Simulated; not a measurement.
**BaP10: a trial structure relaxed**

Where does BaP10 go from the start given, structure listed in a database for this formula (Cmc2_1, No. 36)?

Computed with an electronic-structure code (DFT PBE, scalar-relativistic, plane waves, PAW, unless a step's input says otherwise).

## (1) The starting structure

Symmetry: Cmc2_1, No. 36, orthorhombic system. Conventional cell: a = 6.480 Å, b = 12.908 Å, c = 12.125 Å, α = 90.00°, β = 90.00°, γ = 90.00°. Around Ba (site symmetry m) lie 11 P at 3.35 to 3.74 Å. P (site symmetry m) has 2 P at 2.14 to 2.15 Å as nearest neighbours. Around P (site symmetry m) lie 3 P at 2.20 to 2.22 Å. P (site symmetry m) is surrounded by 3 P at 2.15 to 2.22 Å. P (site symmetry m) has 2 P at 2.18 to 2.20 Å as nearest neighbours. P (site symmetry m) is surrounded by 3 P at 2.18 to 2.22 Å. P (site symmetry m) has 3 P at 2.14 to 2.20 Å as nearest neighbours. Around P (site symmetry 1) lie 3 P at 2.20 to 2.24 Å. Only part of the 9 independent sites is listed.

Structure file:

```cif
data_structure
_symmetry_space_group_name_H-M 'P 1'
_symmetry_Int_Tables_number 1
_cell_length_a 7.2217
_cell_length_b 7.2217
_cell_length_c 12.1247
_cell_angle_alpha 90.000
_cell_angle_beta 90.000
_cell_angle_gamma 126.687
_cell_volume 507.08
loop_
_atom_site_label
_atom_site_type_symbol
_atom_site_fract_x
_atom_site_fract_y
_atom_site_fract_z
_atom_site_occupancy
Ba1 Ba 0.81260 0.18740 0.00577 1
Ba2 Ba 0.18740 0.81260 0.50577 1
P1 P 0.60971 0.39029 0.60559 1
P2 P 0.39029 0.60971 0.10559 1
P3 P 0.93261 0.06739 0.55840 1
P4 P 0.06739 0.93261 0.05840 1
P5 P 0.59149 0.40851 0.78206 1
P6 P 0.40851 0.59149 0.28206 1
P7 P 0.18665 0.81335 0.92929 1
P8 P 0.81335 0.18665 0.42929 1
P9 P 0.09111 0.90889 0.78104 1
P10 P 0.90889 0.09111 0.28104 1
P11 P 0.44792 0.55208 0.56617 1
P12 P 0.55208 0.44792 0.06617 1
P13 P 0.62169 0.86910 0.66538 1
P14 P 0.37831 0.13090 0.16538 1
P15 P 0.13090 0.37831 0.66538 1
P16 P 0.86910 0.62169 0.16538 1
P17 P 0.72857 0.77193 0.81516 1
P18 P 0.27143 0.22807 0.31516 1
P19 P 0.22807 0.27143 0.81516 1
P20 P 0.77193 0.72857 0.31516 1
```

## (2) Probe: one point at the start

input.yaml reads:

```yaml
crystal:
  lattice:
    - [3.23992328, -6.45412583, 0.0]
    - [3.23992328, 6.45412583, 0.0]
    - [0.0, 0.0, 12.12473597]
  atoms:
    - { symbol: Ba, position: [0.8126008, 0.1873992, 0.00576844] }
    - { symbol: Ba, position: [0.1873992, 0.8126008, 0.50576844] }
    - { symbol: P, position: [0.60971003, 0.39028997, 0.60558741] }
    - { symbol: P, position: [0.39028997, 0.60971003, 0.10558741] }
    - { symbol: P, position: [0.93261424, 0.06738576, 0.55840235] }
    - { symbol: P, position: [0.06738576, 0.93261424, 0.05840235] }
    - { symbol: P, position: [0.5914856, 0.4085144, 0.7820571] }
    - { symbol: P, position: [0.4085144, 0.5914856, 0.2820571] }
    - { symbol: P, position: [0.18664866, 0.81335134, 0.92929373] }
    - { symbol: P, position: [0.81335134, 0.18664866, 0.42929373] }
    - { symbol: P, position: [0.09110874, 0.90889126, 0.78104051] }
    - { symbol: P, position: [0.90889126, 0.09110874, 0.28104051] }
    - { symbol: P, position: [0.44791933, 0.55208067, 0.56616569] }
    - { symbol: P, position: [0.55208067, 0.44791933, 0.06616569] }
    - { symbol: P, position: [0.6216914, 0.86909747, 0.66537823] }
    - { symbol: P, position: [0.3783086, 0.13090253, 0.16537823] }
    - { symbol: P, position: [0.13090253, 0.3783086, 0.66537823] }
    - { symbol: P, position: [0.86909747, 0.6216914, 0.16537823] }
    - { symbol: P, position: [0.72856598, 0.77193028, 0.81516416] }
    - { symbol: P, position: [0.27143402, 0.22806972, 0.31516416] }
    - { symbol: P, position: [0.22806972, 0.27143402, 0.81516416] }
    - { symbol: P, position: [0.77193028, 0.72856598, 0.31516416] }
basis:
  ecutwfc: 420
kpoints:
  mp_grid: { grid: [4, 4, 2] }
hamiltonian:
  xc: pbe
scf:
  occupations: { method: gaussian, width: 0.1 }
  lower_state_search: "off"
output:
  forces: true
  stress: true
  eigenvalues: true
```

Launch:

```
dft run input.yaml --threads 4 --pin off --max-ram 10240MiB --backend cpu --events-out ev --progress --plain --runs-dir out
```

Output, shortened:

```text
[...]
SCF converged after 8 iterations
Free energy (F): -27019.047716 eV
[...]
E sigma→0 (E₀):  -27019.047716 eV
Fermi energy:    6.744718 eV
[...]
--- Forces (eV/Å), atoms counted from 1 ---
  atom   1  Ba     0.00000000    -0.03577450     0.02864720
  atom   2  Ba     0.00000000     0.03577450     0.02864720
  atom   3  P      0.00000000    -0.35384920    -0.22056723
  atom   4  P      0.00000000     0.35384920    -0.22056723
  atom   5  P      0.00000000    -0.41021820    -0.14110801
  atom   6  P      0.00000000     0.41021820    -0.14110801
  atom   7  P      0.00000000    -0.26710740     0.20691544
  atom   8  P      0.00000000     0.26710740     0.20691544
[...]
--- Stress (GPa, compression-positive) ---
        0.973899       0.000000       0.000000
        0.000000       1.613971       0.000000
        0.000000       0.000000       1.497592
  P = ⅓ Tr σ = 1.3618 GPa (13.618 kbar)
--- Band table (eV; the first three rows and the last of 14) ---
[...]
```

Run time: 24 s. Hardware: 4 threads of Intel Xeon Platinum 8259CL at 2.50GHz (Skylake/Cascade Lake), shared host; peak memory 1.3 GiB.

Read-out: pressure 1.4 GPa, largest force 0.43 eV/Å, gap on this mesh 1.32 eV. With stress or forces this large, a rough relaxation on a coarse mesh goes ahead of the careful one.

[end of part 1 of 3]
